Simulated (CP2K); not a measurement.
# SiHCl3 (trichlorosilane) at PM6

What is the vertical singlet–triplet gap of SiHCl3 (trichlorosilane) at PM6? 

The calculation is run with CP2K 2026.2.

7 further runs of the same task are left out: 5 that didn't finish, 2 set aside as unsound or not needed.

**What was measured.**

NIST CCCBDB quotes, for the gas: dipole moment 0.86 D.

The runs below are set against these values where they give the same quantity.

## 1. The structure to begin with

SiHCl3 has 5 atoms, charge 0, and is taken as a singlet. As SMILES, `Cl[SiH](Cl)Cl`. The shape is that of a PBE0-D4/def2-TZVP optimisation.

Bond lengths: Cl1–Si2 2.030 Å, Si2–Cl3 2.030 Å, Si2–Cl4 2.030 Å, Si2–H5 1.469 Å. Angles: Cl1–Si2–Cl3 109.5°, Cl1–Si2–Cl4 109.5°, Cl3–Si2–Cl4 109.5°, Cl1–Si2–H5 109.5°, Cl3–Si2–H5 109.4°, Cl4–Si2–H5 109.4°.

## 2. A single-point energy at PM6

Contents of job.inp:

```
&GLOBAL
  PROJECT job
  RUN_TYPE ENERGY
  PRINT_LEVEL MEDIUM
&END

&FORCE_EVAL
  METHOD QUICKSTEP
  &DFT
    &QS
      METHOD PM6
      EPS_DEFAULT 1.0E-10
      &SE
        &COULOMB
          CUTOFF [angstrom] 50
          RC_RANGE [angstrom] 0
        &END
        &EXCHANGE
          CUTOFF [angstrom] 50
          RC_RANGE [angstrom] 0
        &END
      &END
    &END
    &POISSON
      PERIODIC NONE
      POISSON_SOLVER ANALYTIC
    &END
    &SCF
      SCF_GUESS ATOMIC
      EPS_SCF 1.0E-07
      MAX_SCF 150
      &DIAGONALIZATION
        ALGORITHM STANDARD
      &END
      &MIXING
        METHOD DIRECT_P_MIXING
        ALPHA 0.4
      &END
    &END
    &PRINT
      &MOMENTS
        PERIODIC F
        REFERENCE COM
        MAX_MOMENT 1
      &END
      &MO ON
        ENERGIES T
        OCCUPATION_NUMBERS T
        NDIGITS 6
        &EACH
          QS_SCF 0
        &END
        ADD_LAST NUMERIC
      &END
      &HIRSHFELD OFF
      &END
    &END
  &END
  &SUBSYS
    &CELL
      ABC 10.8 11.1 10.6
      PERIODIC NONE
    &END
    &COORD
      Cl     1.690930    -0.571430     0.891880
      Si    -0.081300    -0.012690     0.075440
      Cl     0.017700     1.933700    -0.491290
      Cl    -0.476020    -1.170520    -1.544190
      H     -1.151310    -0.179060     1.068150
    &END
    &TOPOLOGY
      &CENTER_COORDINATES
      &END
    &END
  &END
&END
```

Run with:

```
$ OMP_NUM_THREADS=1 cp2k.psmp -i job.inp -o job.out
```

What it wrote:

```text
CP2K| version string:                                       CP2K version 2026.2
[...]
 GLOBAL| Method name                                                        CP2K
[...]
 GLOBAL| Run type                                                         ENERGY
[...]
                             - Atoms:                                          5
[...]
                             - Spherical basis functions:                     37
[...]
 Number of electrons:                                                         26
[...]
     1 P_Mix/Diag. 0.40E+00    0.0     0.72208122       -28.8944473169 -2.89E+01
[...]
    17 DIIS/Diag.  0.11E-06    0.0     0.00000007       -31.3839213207 -2.59E-13
  *** SCF run converged in    17 steps ***
  Core-core repulsion energy [eV]:                           1154.97892884649173
  Core Hamiltonian energy [eV]:                             -1346.64374738981905
  Two-electron integral energy [eV]:                        -1324.67022287432155
  Electronic energy [eV]:                                   -2008.97885882697983
  Total energy [eV]:                                         -853.99992998048810
  Atomic reference energy [eV]:                               849.13432061307640
  Heat of formation [kcal/mol]:                              -112.20362643840400
[...]
 SE_DIPOLE| Moment [Debye]          0.64745308       0.10081710      -0.60075708
 SE_DIPOLE| Derivative [a.u.]       0.00000000       0.00000000       0.00000000
 ENERGY| Total FORCE_EVAL ( QS ) energy [hartree]            -31.383921320661749
[...]
```

Wall time 0.22 s (1 thread of Arm Neoverse V2, shared host).

## 3. The triplet

Contents of molecule.inp:

```
&GLOBAL
    PROJECT molecule
    RUN_TYPE ENERGY
    PRINT_LEVEL MEDIUM
&END GLOBAL

&FORCE_EVAL
    METHOD QS
    &DFT
        MULTIPLICITY 3
        UKS T
        &QS
            METHOD PM6
            EPS_DEFAULT 1.0E-10
            &SE
                &COULOMB
                    CUTOFF [angstrom] 50
                    RC_RANGE [angstrom] 0
                &END COULOMB
                &EXCHANGE
                    CUTOFF [angstrom] 50
                    RC_RANGE [angstrom] 0
                &END EXCHANGE
            &END SE
        &END QS
        &POISSON
            PERIODIC NONE
            POISSON_SOLVER ANALYTIC
        &END POISSON
        &SCF
            SCF_GUESS ATOMIC
            EPS_SCF 1.0E-07
            MAX_SCF 40
            &OT
                MINIMIZER CG
                PRECONDITIONER FULL_SINGLE_INVERSE
            &END OT
            &OUTER_SCF
                EPS_SCF 1.0E-07
                MAX_SCF 10
            &END OUTER_SCF
        &END SCF
        &PRINT
            &MOMENTS
                PERIODIC F
                REFERENCE COM
                MAX_MOMENT 1
            &END MOMENTS
            &MO_CUBES
                NLUMO 3
                NHOMO -1
                WRITE_CUBE F
            &END MO_CUBES
            &HIRSHFELD OFF
            &END HIRSHFELD
        &END PRINT
    &END DFT
    &SUBSYS
        &CELL
            ABC 10.8 11.1 10.6
            PERIODIC NONE
        &END CELL
        &COORD
            Cl     1.690930    -0.571430     0.891880
            Si    -0.081300    -0.012690     0.075440
            Cl     0.017700     1.933700    -0.491290
            Cl    -0.476020    -1.170520    -1.544190
            H     -1.151310    -0.179060     1.068150
        &END COORD
        &TOPOLOGY
            &CENTER_COORDINATES
            &END CENTER_COORDINATES
        &END TOPOLOGY
    &END SUBSYS
&END FORCE_EVAL
```

Run with:

```
$ OMP_NUM_THREADS=1 cp2k.psmp molecule.inp > molecule.out
```

What it wrote:

```text
CP2K| version string:                                       CP2K version 2026.2
[...]
 GLOBAL| Method name                                                        CP2K
[...]
 GLOBAL| Run type                                                         ENERGY
[...]
                             - Atoms:                                          5
[...]
                             - Spherical basis functions:                     37
[...]
 Number of electrons:                                                         14
[...]
     1 OT CG       0.80E-01    0.0     0.08727097       -28.8118931743 -2.88E+01
[...]
    34 OT CG       0.48E+00    0.0     0.00000007       -31.2029141432 -3.25E-12
  *** SCF run converged in    34 steps ***
  Core-core repulsion energy [eV]:                           1154.97892884649173
  Core Hamiltonian energy [eV]:                             -1327.11684990082540
  Two-electron integral energy [eV]:                        -1353.87310627656893
  Electronic energy [eV]:                                   -2004.05340303910998
  Total energy [eV]:                                         -849.07447419261814
  Atomic reference energy [eV]:                               849.13432061307640
  Heat of formation [kcal/mol]:                                 1.38009135089022
[...]
 SE_DIPOLE| Moment [Debye]          2.03099366       2.36111199       1.81992764
 SE_DIPOLE| Derivative [a.u.]       0.00000000       0.00000000       0.00000000
 *** WARNING in qs_scf_post_se.F:140 :: Printing of MO cube files not ***
 *** implemented for Semi-Empirical method.                           ***
 ENERGY| Total FORCE_EVAL ( QS ) energy [hartree]            -31.202914143157134
[...]
```

Run time: 1.8 s. Hardware: 1 thread of Arm Neoverse V2, shared host.

## 4. Outcome

At PM6:

| quantity | value |
| --- | --- |
| singlet: total energy | -31.38392 Eh |
| singlet: dipole moment | 0.89 D |
| singlet: HOMO energy | -11.51 eV |
| singlet: heat of formation | -112.2 kcal/mol |
| triplet: total energy | -31.20291 Eh |
| triplet: dipole moment | 3.61 D |
| triplet: heat of formation | 1.4 kcal/mol |
| vertical energy of the triplet above the singlet | 4.925 eV |

In words: At this shape the triplet lies 4.93 eV (475 kJ/mol) above the singlet. Experiment gives 0.86 D for the dipole moment (NIST CCCBDB), so the computed value is 0.03 D (3 %) too high.
